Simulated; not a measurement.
**CH5O3Y: single points with varied inputs**

How do the results and run time of CH5O3Y respond when the settings are drawn wide?

The runs use an electronic-structure code, Gaussian basis; the settings change from run to run.

### 1 The molecule

An earlier PBE0-D4 in a triple-zeta def2 set relaxation fixed the geometry. Y takes a core potential in def2 sets; no spin-orbit term is included.

SMILES `C[O][Y]([OH])[OH]`, 10 atoms, charge 0, spin multiplicity 1.

Atoms are counted from 1 here; the program's logs count them from 0.

Bond lengths: C1–O2 1.384 Å, C1–H6 1.099 Å, C1–H7 1.098 Å, C1–H8 1.098 Å, O2–Y3 2.027 Å, Y3–O4 2.029 Å, Y3–O5 2.029 Å, O4–H9 0.952 Å, O5–H10 0.952 Å. Angles: O2–C1–H6 111.6°, O2–C1–H7 111.4°, O2–C1–H8 111.4°, H6–C1–H7 107.5°, H6–C1–H8 107.5°, H7–C1–H8 107.2°, C1–O2–Y3 179.2°, O2–Y3–O4 119.5°, O2–Y3–O5 119.5°, O4–Y3–O5 121.0°, Y3–O4–H9 179.7°, Y3–O5–H10 179.0°.

As a file:

```xyz
10
CH5O3Y
C    -1.0332    1.9364    0.2618
O    -0.3942    0.7192    0.1022
Y     0.5655   -1.0499   -0.1402
O    -0.4251   -2.7836    0.2225
O     2.5040   -1.0597   -0.7407
H    -0.3775    2.7760   -0.0066
H    -1.3536    2.0871    1.3015
H    -1.9306    2.0035   -0.3681
H    -0.8855   -3.5995    0.3918
H     3.4134   -1.0806   -1.0213
```

### 2 wB97M-V/def2-SVP

This run has charge +1, multiplicity 2, the search for lower states set to light.

Contents of in.yaml:

```yaml
crystal:
  periodic: [false, false, false]
  atoms:
    - {symbol: C, position_ang: [-1.033227, 1.936351, 0.261752]}
    - {symbol: O, position_ang: [-0.394183, 0.719249, 0.102168]}
    - {symbol: Y, position_ang: [0.565490, -1.049872, -0.140187]}
    - {symbol: O, position_ang: [-0.425143, -2.783635, 0.222469]}
    - {symbol: O, position_ang: [2.503968, -1.059677, -0.740655]}
    - {symbol: H, position_ang: [-0.377481, 2.775951, -0.006615]}
    - {symbol: H, position_ang: [-1.353648, 2.087091, 1.301521]}
    - {symbol: H, position_ang: [-1.930589, 2.003470, -0.368139]}
    - {symbol: H, position_ang: [-0.885476, -3.599469, 0.391844]}
    - {symbol: H, position_ang: [3.413389, -1.080560, -1.021257]}
basis:
  gaussian: {orbitals: def2-SVP}
total_charge: 1
magnetization: {spin_polarized: true, initial_magnetization: 1}
hamiltonian: {xc: {name: wB97M-V}}
scf: {lower_state_search: light}
output: {forces: true}
```

Started as:

```
$ dft run in.yaml --threads 4 --pin off --events-out ev --progress --plain --max-ram 10444MiB
```

What it wrote (excerpt; [...] marks lines left out):

```text
Functional definition: wB97M-V
  name "wB97M-V"
  cite "Mardirossian & Head-Gordon, J. Chem. Phys. 144, 214110 (2016) doi:10.1063/1.4952647"
  cite "Becke, J. Chem. Phys. 107, 8554 (1997) doi:10.1063/1.475007"
  cite "Vydrov & Van Voorhis, J. Chem. Phys. 133, 244103 (2010) doi:10.1063/1.3521275"
  # Of w^i u^j: cxij and so on, Table III.
[...]
  gx(w, u) = 1 - cx + cx01*u + cx10*w
  gss(w, u) = css00 + css04*u^4 + css10*w + css20*w^2 + css43*w^4*u^3
  gos(w, u) = cos00 + cos10*w + (cos20 + cos21*u)*w^2 + (cos60 + cos61*u)*w^6
[...]
      + integral(e_c_pw_mod_opposite_spin*gos(b97_w_opposite, b97_u_opposite)) + vv10(b, c)
1107 factors; integrals over basis functions are off by at most 1.3e-3 eV
285 factors; integrals over basis functions are off by at most 3.2e-5 eV
[...]
mean field -8287.61387963 eV, -304.5641925300 hartree, gradient 6.2e-6 eV, S^2 0.754596; 6 other end points of the search recorded, 0 dependent functions left out
[...]
reference -8287.61396550 eV, -304.5641956855 hartree; 23, 22 occupied and 89, 90 virtual orbitals, 1107 factors
Total energy: -8287.61396550 eV, -304.5641956855 hartree
Atom 0 at    -1.033227     1.936351     0.261752 Å, force    -1.055999    -1.424217     0.569569 eV/Å
Atom 1 at    -0.394183     0.719249     0.102168 Å, force    -2.111686     4.659079     0.465246 eV/Å
Atom 2 at     0.565490    -1.049872    -0.140187 Å, force     2.724617    -5.058632    -0.685107 eV/Å
Atom 3 at    -0.425143    -2.783635     0.222469 Å, force     0.353354     1.605895    -0.160936 eV/Å
Atom 4 at     2.503968    -1.059677    -0.740655 Å, force    -1.494002     0.515634     0.446635 eV/Å
Atom 5 at    -0.377481     2.775951    -0.006615 Å, force     0.650406     0.298531    -0.281566 eV/Å
Atom 6 at    -1.353648     2.087091     1.301521 Å, force     0.444996     0.054132     0.337195 eV/Å
Atom 7 at    -1.930589     2.003470    -0.368139 Å, force     0.131206     0.014761    -0.601648 eV/Å
Atom 8 at    -0.885476    -3.599469     0.391844 Å, force    -0.117499    -0.508236     0.052773 eV/Å
Atom 9 at     3.413389    -1.080560    -1.021257 Å, force     0.474607    -0.156946    -0.142162 eV/Å
Dipole moment:    -0.614491     1.229393     0.146332 e Å
```

It took 28 s on 4 threads of Arm Neoverse V1, shared host; peak memory 0.63 GiB.

Largest force 5.786 eV/Å, ⟨S²⟩ 0.755.

### 3 PBE0/cc-pVTZ-DK

Options: charge -1, multiplicity 2, D4 dispersion, the search for lower states set to off.

in.yaml: that of step 2 with these lines changed.

```diff
@@ -14,7 +14,6 @@
 basis:
-  gaussian: {orbitals: def2-SVP}
-total_charge: 1
+  gaussian: {orbitals: cc-pVTZ-DK}
+total_charge: -1
 magnetization: {spin_polarized: true, initial_magnetization: 1}
-hamiltonian: {xc: {name: wB97M-V}}
-scf: {lower_state_search: light}
-output: {forces: true}
+hamiltonian: {xc: {name: PBE0}, dispersion: d4}
+scf: {lower_state_search: off}
```

Launched as before.

What it wrote (excerpt; [...] marks lines left out):

```text
Functional definition: PBE0
  name "PBE0"
  cite "Adamo & Barone, J. Chem. Phys. 110, 6158 (1999) doi:10.1063/1.478522"
  cite "Perdew, Burke & Ernzerhof, Phys. Rev. Lett. 77, 3865 (1996) doi:10.1103/PhysRevLett.77.3865"
  parent pbe
[...]
1648 factors; their error is unknown
[...]
mean field -99366.07724504 eV, -3651.6359860090 hartree, gradient 3.1e-6 eV, S^2 0.751124; 0 other end points of the search recorded, 0 dependent functions left out
reference -99366.07730350 eV, -3651.6359881572 hartree; 38, 37 occupied and 229, 230 virtual orbitals, 1648 factors
Total energy: -99366.23223474 eV, -3651.6416817754 hartree
Relativity: scalar
Checks for a lower state left out: stability, starts, cluster_reference, orbital_swaps, neighbouring_geometries, increment
```

Wall time 8.5 s (4 threads of Arm Neoverse V1, shared host); peak memory 0.97 GiB.

⟨S²⟩ 0.751.

### 4 B3LYP5/def2-TZVPD

This run has atoms shaken by 0.03 Å, high accuracy, the search for lower states set to off.

Contents of in.yaml:

```yaml
crystal:
  periodic: [false, false, false]
  atoms:
    - {symbol: C, position_ang: [-0.989844, 1.934872, 0.244280]}
    - {symbol: O, position_ang: [-0.380148, 0.700441, 0.096141]}
    - {symbol: Y, position_ang: [0.567533, -1.044181, -0.107310]}
    - {symbol: O, position_ang: [-0.405549, -2.739499, 0.181370]}
    - {symbol: O, position_ang: [2.511232, -1.074679, -0.691244]}
    - {symbol: H, position_ang: [-0.341450, 2.817305, -0.020574]}
    - {symbol: H, position_ang: [-1.360676, 2.118089, 1.372165]}
    - {symbol: H, position_ang: [-1.983073, 1.966545, -0.386524]}
    - {symbol: H, position_ang: [-0.882854, -3.605582, 0.395457]}
    - {symbol: H, position_ang: [3.433096, -1.058834, -1.063987]}
basis:
  gaussian: {orbitals: def2-TZVPD}
hamiltonian: {xc: {name: B3LYP5}}
accuracy: high
scf: {lower_state_search: off}
output: {forces: true}
```

The command is unchanged.

What it wrote (excerpt; [...] marks lines left out):

```text
Functional definition: B3LYP5
  name "B3LYP5"
  cite "Stephens, Devlin, Chabalowski & Frisch, J. Phys. Chem. 98, 11623 (1994) doi:10.1021/j100096a001"
  cite "Becke, Phys. Rev. A 38, 3098 (1988) doi:10.1103/PhysRevA.38.3098"
  cite "Lee, Yang & Parr, Phys. Rev. B 37, 785 (1988) doi:10.1103/PhysRevB.37.785"
  cite "Vosko, Wilk & Nusair, Can. J. Phys. 58, 1200 (1980) doi:10.1139/p80-159"
[...]
3977 factors; integrals over basis functions are off by at most 2.6e-8 eV
[...]
mean field -8306.26719066 eV, -305.2496890667 hartree, gradient 6.0e-8 eV, S^2 0.000000; 0 other end points of the search recorded, 0 dependent functions left out
[...]
reference -8306.26724177 eV, -305.2496909448 hartree; 23, 23 occupied and 219, 219 virtual orbitals, 3977 factors
Total energy: -8306.26724177 eV, -305.2496909448 hartree
[...]
Atom 1 at    -0.380148     0.700441     0.096141 Å, force    -0.385713     1.302751     0.196513 eV/Å
Atom 2 at     0.567533    -1.044181    -0.107310 Å, force     0.945686     0.307116    -0.260097 eV/Å
Atom 3 at    -0.405549    -2.739499     0.181370 Å, force    -1.948835    -3.464224     0.840338 eV/Å
Atom 4 at     2.511232    -1.074679    -0.691244 Å, force     2.129985     0.040451    -0.883955 eV/Å
Atom 5 at    -0.341450     2.817305    -0.020574 Å, force    -0.468570    -0.847724     0.061813 eV/Å
Atom 6 at    -1.360676     2.118089     1.372165 Å, force     0.822165    -0.379746    -2.148840 eV/Å
Atom 7 at    -1.983073     1.966545    -0.386524 Å, force     1.748960     0.188154     0.947463 eV/Å
Atom 8 at    -0.882854    -3.605582     0.395457 Å, force     1.147857     2.118545    -0.571449 eV/Å
Atom 9 at     3.433096    -1.058834    -1.063987 Å, force    -1.686127    -0.041190     0.731749 eV/Å
Dipole moment:     0.006040    -0.098261     0.026997 e Å
Checks for a lower state left out: stability, starts, cluster_reference, orbital_swaps, neighbouring_geometries, increment
```

It took 15 s on 4 threads of Arm Neoverse V1, shared host; peak memory 1.5 GiB.

Largest force 4.063 eV/Å, dipole 0.49 D.

### 5 B2PLYP/def2-SVPD

This run has a point charge of 0.50 e beside it.

Contents of in.yaml:

```yaml
crystal:
  periodic: [false, false, false]
  atoms:
    - {symbol: C, position_ang: [-1.033227, 1.936351, 0.261752]}
    - {symbol: O, position_ang: [-0.394183, 0.719249, 0.102168]}
    - {symbol: Y, position_ang: [0.565490, -1.049872, -0.140187]}
    - {symbol: O, position_ang: [-0.425143, -2.783635, 0.222469]}
    - {symbol: O, position_ang: [2.503968, -1.059677, -0.740655]}
    - {symbol: H, position_ang: [-0.377481, 2.775951, -0.006615]}
    - {symbol: H, position_ang: [-1.353648, 2.087091, 1.301521]}
    - {symbol: H, position_ang: [-1.930589, 2.003470, -0.368139]}
    - {symbol: H, position_ang: [-0.885476, -3.599469, 0.391844]}
    - {symbol: H, position_ang: [3.413389, -1.080560, -1.021257]}
basis:
  gaussian: {orbitals: def2-SVPD, point_charges: [{charge: 0.50, position_ang: [8.059, 0.860, 0.062]}]}
hamiltonian: {xc: {name: B2PLYP}}
output: {forces: true}
```

Same command.

What it wrote (excerpt; [...] marks lines left out):

```text
Functional definition: B2PLYP
  name "B2PLYP"
  cite "Grimme, J. Chem. Phys. 124, 034108 (2006) doi:10.1063/1.2148954"
  cite "Becke, Phys. Rev. A 38, 3098 (1988) doi:10.1103/PhysRevA.38.3098"
  cite "Lee, Yang & Parr, Phys. Rev. B 37, 785 (1988) doi:10.1103/PhysRevB.37.785"
[...]
1573 factors; integrals over basis functions are off by at most 1.1e-3 eV
[...]
mean field -8285.07508149 eV, -304.4708934193 hartree, gradient 9.9e-6 eV, S^2 0.000000; 0 other end points of the search recorded, 0 dependent functions left out
4 core orbitals not correlated: weight in the atoms' cores, before any rotation towards them, 1.000 or more for the frozen orbitals, at most 0.000 for the correlated occupied ones
reference -8285.07527313 eV, -304.4709004618 hartree; 19, 19 occupied and 140, 140 virtual orbitals, 1573 factors
second order -32.11039074 eV of doubles, -0.00000000 eV of singles
[...]
Atom 0 at    -1.033227     1.936351     0.261752 Å, force    -0.166269     0.251902     0.040894 eV/Å
Atom 1 at    -0.394183     0.719249     0.102168 Å, force     0.106590    -0.076128    -0.009877 eV/Å
Atom 2 at     0.565490    -1.049872    -0.140187 Å, force    -0.400391     0.027612     0.061602 eV/Å
Atom 3 at    -0.425143    -2.783635     0.222469 Å, force    -0.038036    -0.143642     0.034442 eV/Å
Atom 4 at     2.503968    -1.059677    -0.740655 Å, force     0.528969     0.054421    -0.084512 eV/Å
Atom 5 at    -0.377481     2.775951    -0.006615 Å, force     0.116136     0.130872    -0.049907 eV/Å
Atom 6 at    -1.353648     2.087091     1.301521 Å, force    -0.045720     0.011744     0.163991 eV/Å
Atom 7 at    -1.930589     2.003470    -0.368139 Å, force    -0.131330    -0.000707    -0.100340 eV/Å
Atom 8 at    -0.885476    -3.599469     0.391844 Å, force    -0.136340    -0.216509     0.044605 eV/Å
Atom 9 at     3.413389    -1.080560    -1.021257 Å, force     0.168652    -0.042882    -0.102757 eV/Å
Dipole moment:    -0.064826    -0.042749     0.000416 e Å
```

Run time: 10 s. Hardware: 4 threads of Arm Neoverse V1, shared host; peak memory 0.6 GiB.

Largest force 0.538 eV/Å, dipole 0.37 D.

### 6 PBE0/def2-TZVPD

Options: coordinates scaled by 0.92, a grid of angular degree 11.

Contents of in.yaml:

```yaml
crystal:
  periodic: [false, false, false]
  atoms:
    - {symbol: C, position_ang: [-0.950569, 1.781443, 0.240812]}
    - {symbol: O, position_ang: [-0.362648, 0.661709, 0.093994]}
    - {symbol: Y, position_ang: [0.520251, -0.965882, -0.128972]}
    - {symbol: O, position_ang: [-0.391132, -2.560944, 0.204672]}
    - {symbol: O, position_ang: [2.303651, -0.974902, -0.681403]}
    - {symbol: H, position_ang: [-0.347282, 2.553875, -0.006086]}
    - {symbol: H, position_ang: [-1.245356, 1.920124, 1.197399]}
    - {symbol: H, position_ang: [-1.776142, 1.843192, -0.338688]}
    - {symbol: H, position_ang: [-0.814638, -3.311512, 0.360497]}
    - {symbol: H, position_ang: [3.140318, -0.994115, -0.939556]}
basis:
  gaussian: {orbitals: def2-TZVPD, final_grid: {core_spheres: 5, valence_spheres: 4, degree: 11}}
hamiltonian: {xc: {name: PBE0}}
output: {forces: true}
```

Launched as before.

What it wrote (excerpt; [...] marks lines left out):

```text
Functional definition: PBE0
  name "PBE0"
  cite "Adamo & Barone, J. Chem. Phys. 110, 6158 (1999) doi:10.1063/1.478522"
  cite "Perdew, Burke & Ernzerhof, Phys. Rev. Lett. 77, 3865 (1996) doi:10.1103/PhysRevLett.77.3865"
  parent pbe
[...]
1363 factors; their error is unknown
[...]
mean field -8299.99170007 eV, -305.0190690411 hartree, gradient 5.5e-5 eV, S^2 0.000000; 0 other end points of the search recorded, 0 dependent functions left out
[...]
reference -8299.99174952 eV, -305.0190708584 hartree; 23, 23 occupied and 219, 219 virtual orbitals, 1363 factors
Total energy: -8299.99174952 eV, -305.0190708584 hartree
Atom 0 at    -0.950569     1.781443     0.240812 Å, force    -0.890812     1.462403     0.259159 eV/Å
Atom 1 at    -0.362648     0.661709     0.093994 Å, force     0.639505    -1.169989    -0.149753 eV/Å
Atom 2 at     0.520251    -0.965882    -0.128972 Å, force    -0.050925     0.087935     0.004004 eV/Å
Atom 3 at    -0.391132    -2.560944     0.204672 Å, force     0.120993     0.123318    -0.055439 eV/Å
Atom 4 at     2.303651    -0.974902    -0.681403 Å, force    -0.170941    -0.018822     0.057584 eV/Å
Atom 5 at    -0.347282     2.553875    -0.006086 Å, force     2.164906     3.230996    -0.923263 eV/Å
Atom 6 at    -1.245356     1.920124     1.197399 Å, force    -1.251774     0.801278     3.582859 eV/Å
Atom 7 at    -1.776142     1.843192    -0.338688 Å, force    -3.244161     0.484278    -2.108804 eV/Å
Atom 8 at    -0.814638    -3.311512     0.360497 Å, force    -2.774219    -4.891894     1.017361 eV/Å
Atom 9 at     3.140318    -0.994115    -0.939556 Å, force     5.457428    -0.109502    -1.683707 eV/Å
Dipole moment:     0.041485    -0.078567    -0.010618 e Å
```

Run time: 3.1 s. Hardware: 4 threads of Arm Neoverse V1, shared host; peak memory 0.64 GiB.

Largest force 5.715 eV/Å, dipole 0.43 D.

### 7 LC-wPBE/STO-3G

Options: atoms shaken by 0.15 Å.

Contents of in.yaml:

```yaml
crystal:
  periodic: [false, false, false]
  atoms:
    - {symbol: C, position_ang: [-1.118741, 2.249367, 0.301018]}
    - {symbol: O, position_ang: [-0.159858, 0.613593, 0.339931]}
    - {symbol: Y, position_ang: [0.432336, -1.219378, 0.072150]}
    - {symbol: O, position_ang: [-0.639170, -2.456780, 0.382418]}
    - {symbol: O, position_ang: [2.381725, -1.033809, -0.441803]}
    - {symbol: H, position_ang: [-0.700139, 2.927684, -0.037097]}
    - {symbol: H, position_ang: [-1.588392, 1.848791, 1.082858]}
    - {symbol: H, position_ang: [-1.754067, 1.700241, -0.185175]}
    - {symbol: H, position_ang: [-0.933655, -3.652474, 0.469087]}
    - {symbol: H, position_ang: [3.212051, -1.075901, -1.151919]}
basis:
  gaussian: {orbitals: STO-3G}
hamiltonian: {xc: {name: LC-wPBE}}
```

Launched as before.

What it wrote (excerpt; [...] marks lines left out):

```text
Functional definition: LC-wPBE
  name "LC-wPBE"
  cite "Vydrov & Scuseria, J. Chem. Phys. 125, 234109 (2006) doi:10.1063/1.2409292"
  cite "Heyd & Scuseria, J. Chem. Phys. 120, 7274 (2004) doi:10.1063/1.1668634"
  cite "Ernzerhof & Perdew, J. Chem. Phys. 109, 3313 (1998) doi:10.1063/1.476928"
  cite "Perdew, Burke & Ernzerhof, Phys. Rev. Lett. 77, 3865 (1996) doi:10.1103/PhysRevLett.77.3865"
  parent pbe
[...]
679 factors; integrals over basis functions are off by at most 9.1e-5 eV
247 factors; integrals over basis functions are off by at most 3.5e-6 eV
[...]
mean field -96910.20658147 eV, -3561.3844037718 hartree, gradient 3.5e-5 eV, S^2 0.000000; 0 other end points of the search recorded, 0 dependent functions left out
reference -96910.20658148 eV, -3561.3844037721 hartree; 37, 37 occupied and 15, 15 virtual orbitals, 679 factors
Total energy: -96910.20658148 eV, -3561.3844037721 hartree
```

It took 0.95 s on 4 threads of Arm Neoverse V1, shared host.

### 8 wB97X/def2-SVPD

Options: unrestricted orbitals, atoms shaken by 0.15 Å, a point charge of 0.50 e beside it, high accuracy.

Contents of in.yaml:

```yaml
crystal:
  periodic: [false, false, false]
  atoms:
    - {symbol: C, position_ang: [-0.857406, 1.907270, 0.241101]}
    - {symbol: O, position_ang: [-0.423704, 0.788426, -0.100980]}
    - {symbol: Y, position_ang: [0.764465, -0.915815, -0.151317]}
    - {symbol: O, position_ang: [-0.494915, -2.877059, 0.283353]}
    - {symbol: O, position_ang: [2.611666, -1.327770, -0.697079]}
    - {symbol: H, position_ang: [-0.391458, 2.855218, -0.002915]}
    - {symbol: H, position_ang: [-1.451870, 2.393824, 1.479626]}
    - {symbol: H, position_ang: [-1.926346, 1.852651, -0.165163]}
    - {symbol: H, position_ang: [-0.899413, -3.299693, 0.477729]}
    - {symbol: H, position_ang: [3.121141, -1.002567, -1.165820]}
basis:
  gaussian: {orbitals: def2-SVPD, point_charges: [{charge: 0.50, position_ang: [5.968, 0.035, 0.020]}]}
magnetization: {spin_polarized: true, initial_magnetization: 0}
hamiltonian: {xc: {name: wB97X}}
accuracy: high
```

Same command.

What it wrote (excerpt; [...] marks lines left out):

```text
Functional definition: wB97X
  name "wB97X"
  cite "Chai & Head-Gordon, J. Chem. Phys. 128, 084106 (2008) doi:10.1063/1.2834918"
  cite "Becke, J. Chem. Phys. 107, 8554 (1997) doi:10.1063/1.475007"
[...]
  # The coefficients of nought are those of the uniform gas.
[...]
      + exact_x_lr(omega)
[...]
      + integral(e_c_pw_opposite_spin*poly(b97_u_opposite, 1, cos1, cos2, cos3, cos4))
3179 factors; integrals over basis functions are off by at most 4.1e-9 eV
675 factors; integrals over basis functions are off by at most 2.3e-9 eV
[...]
mean field -8287.65588789 eV, -304.5657363050 hartree, gradient 5.4e-8 eV, S^2 0.000000; 0 other end points of the search recorded, 0 dependent functions left out
reference -8287.65588206 eV, -304.5657360906 hartree; 23, 23 occupied and 140, 140 virtual orbitals, 3179 factors
Total energy: -8287.65588206 eV, -304.5657360906 hartree
```

Run time: 43 s. Hardware: 4 threads of Arm Neoverse V1, shared host; peak memory 2 GiB.

⟨S²⟩ 0.000.

### 9 BLYP/def2-SVPD

Set apart from the defaults: atoms shaken by 0.03 Å, a point charge of 0.50 e beside it, D4 dispersion.

Contents of in.yaml:

```yaml
crystal:
  periodic: [false, false, false]
  atoms:
    - {symbol: C, position_ang: [-1.031214, 1.987419, 0.252921]}
    - {symbol: O, position_ang: [-0.369364, 0.705159, 0.120521]}
    - {symbol: Y, position_ang: [0.560674, -1.079203, -0.117717]}
    - {symbol: O, position_ang: [-0.402700, -2.785405, 0.266138]}
    - {symbol: O, position_ang: [2.547724, -1.049058, -0.760330]}
    - {symbol: H, position_ang: [-0.371221, 2.806651, -0.003013]}
    - {symbol: H, position_ang: [-1.393482, 2.110611, 1.249430]}
    - {symbol: H, position_ang: [-1.908645, 1.975227, -0.377914]}
    - {symbol: H, position_ang: [-0.910316, -3.608805, 0.393676]}
    - {symbol: H, position_ang: [3.402963, -1.059181, -1.071568]}
basis:
  gaussian: {orbitals: def2-SVPD, point_charges: [{charge: 0.50, position_ang: [7.161, 0.261, -0.434]}]}
hamiltonian: {xc: {name: BLYP}, dispersion: d4}
output: {forces: true}
```

The command is unchanged.

What it wrote (excerpt; [...] marks lines left out):

```text
Functional definition: BLYP
  name "BLYP"
  cite "Becke, Phys. Rev. A 38, 3098 (1988) doi:10.1103/PhysRevA.38.3098"
  cite "Lee, Yang & Parr, Phys. Rev. B 37, 785 (1988) doi:10.1103/PhysRevB.37.785"
[...]
1339 factors; their error is unknown
[...]
mean field -8299.89450210 eV, -305.0154970816 hartree, gradient 1.9e-5 eV, S^2 0.000000; 0 other end points of the search recorded, 0 dependent functions left out
[...]
reference -8299.89490838 eV, -305.0155120122 hartree; 23, 23 occupied and 140, 140 virtual orbitals, 1339 factors
Total energy: -8300.22874389 eV, -305.0277802407 hartree
Atom 0 at    -1.031214     1.987419     0.252921 Å, force     0.624427    -1.831586    -0.547290 eV/Å
Atom 1 at    -0.369364     0.705159     0.120521 Å, force    -0.398015     1.162486     0.161706 eV/Å
Atom 2 at     0.560674    -1.079203    -0.117717 Å, force     0.850153     0.767533    -0.289133 eV/Å
Atom 3 at    -0.402700    -2.785405     0.266138 Å, force    -0.837462    -1.451244     0.220436 eV/Å
Atom 4 at     2.547724    -1.049058    -0.760330 Å, force    -3.174386     0.057048     1.223246 eV/Å
Atom 5 at    -0.371221     2.806651    -0.003013 Å, force     0.526633     0.595129    -0.279666 eV/Å
Atom 6 at    -1.393482     2.110611     1.249430 Å, force    -0.300497     0.200537     1.457388 eV/Å
Atom 7 at    -1.908645     1.975227    -0.377914 Å, force    -0.675642     0.227086    -0.737871 eV/Å
Atom 8 at    -0.910316    -3.608805     0.393676 Å, force     0.226058     0.369315    -0.002827 eV/Å
Atom 9 at     3.402963    -1.059181    -1.071568 Å, force     3.172169    -0.100020    -1.212457 eV/Å
Dipole moment:    -0.285873    -0.036697     0.024227 e Å
```

Wall time 2.5 s (4 threads of Arm Neoverse V1, shared host).

Largest force 3.402 eV/Å, dipole 1.39 D.

### 10 The runs in one table

```tsv
level	charge	multiplicity	geometry	functions	energy (eV)	time
wB97M-V/def2-SVP	1	2	relaxed	112	-8287.614	28 s
PBE0/cc-pVTZ-DK	-1	2	relaxed	267	-99366.232	8.5 s
B3LYP5/def2-TZVPD	0	1	shaken	242	-8306.267	15 s
B2PLYP/def2-SVPD	0	1	relaxed, point charge	163	-8293.745	10 s
PBE0/def2-TZVPD	0	1	scaled	242	-8299.992	3.1 s
LC-wPBE/STO-3G	0	1	shaken	52	-96910.207	0.95 s
wB97X/def2-SVPD	0	1	shaken, point charge	163	-8287.656	43 s
BLYP/def2-SVPD	0	1	shaken, point charge	163	-8300.229	2.5 s
```

### 11 What came out

| quantity | value |
| --- | --- |
| runs | 8 |
| quickest | LC-wPBE/STO-3G, 0.95 s |
| slowest | wB97X/def2-SVPD, 43 s |

In words: The runs differ in state or geometry as well as level, so their energies can't be set against each other. wB97X/def2-SVPD took 45 times as long as LC-wPBE/STO-3G. The jobs differ in tasks and options as well as level.
